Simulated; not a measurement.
# MoPd: the effect of functional

MoPd:

```xyz
2
Lattice="2.8487 0.0000 0.0000 -1.4243 2.4670 0.0000 0.0000 0.0000 4.6559" Properties=species:S:1:pos:R:3 pbc="T T T"
Pd    0.0000    1.6447    0.0000
Mo    1.4243    0.8223    2.3280
```

The cell comes from a database or a generator and needn't be the stable form of this composition.

The cell isn't the ideal one: volume scaled by 1.06.

Alike in all runs:

* Program: an electronic-structure code
* Task: single point
* Potentials or basis: all-electron LAPW, scalar-relativistic
* Cutoff: 247 eV (chosen from the basis error)
* Basis error allowed: 0.001 eV/atom
* k mesh: 11 × 11 × 6
* Occupations: fermi-dirac, width 0.05 eV
* Spin: no spin polarisation

```csv
functional,pressure (GPa)
LDA,-25.1
PBEsol,?
r2SCAN,-17.0
```

Problem. What does the run with functional PBEsol give?

Solution. Pressure -20.6 GPa.

Wall times with 2 atoms in the input: r2SCAN single point, 60 s; LDA single point, 60 s; PBEsol single point, 66 s. They ran on one thread of Intel Xeon at 2.7 GHz. This isn't a like-for-like benchmark. The hosts were shared, and the program was a development build.
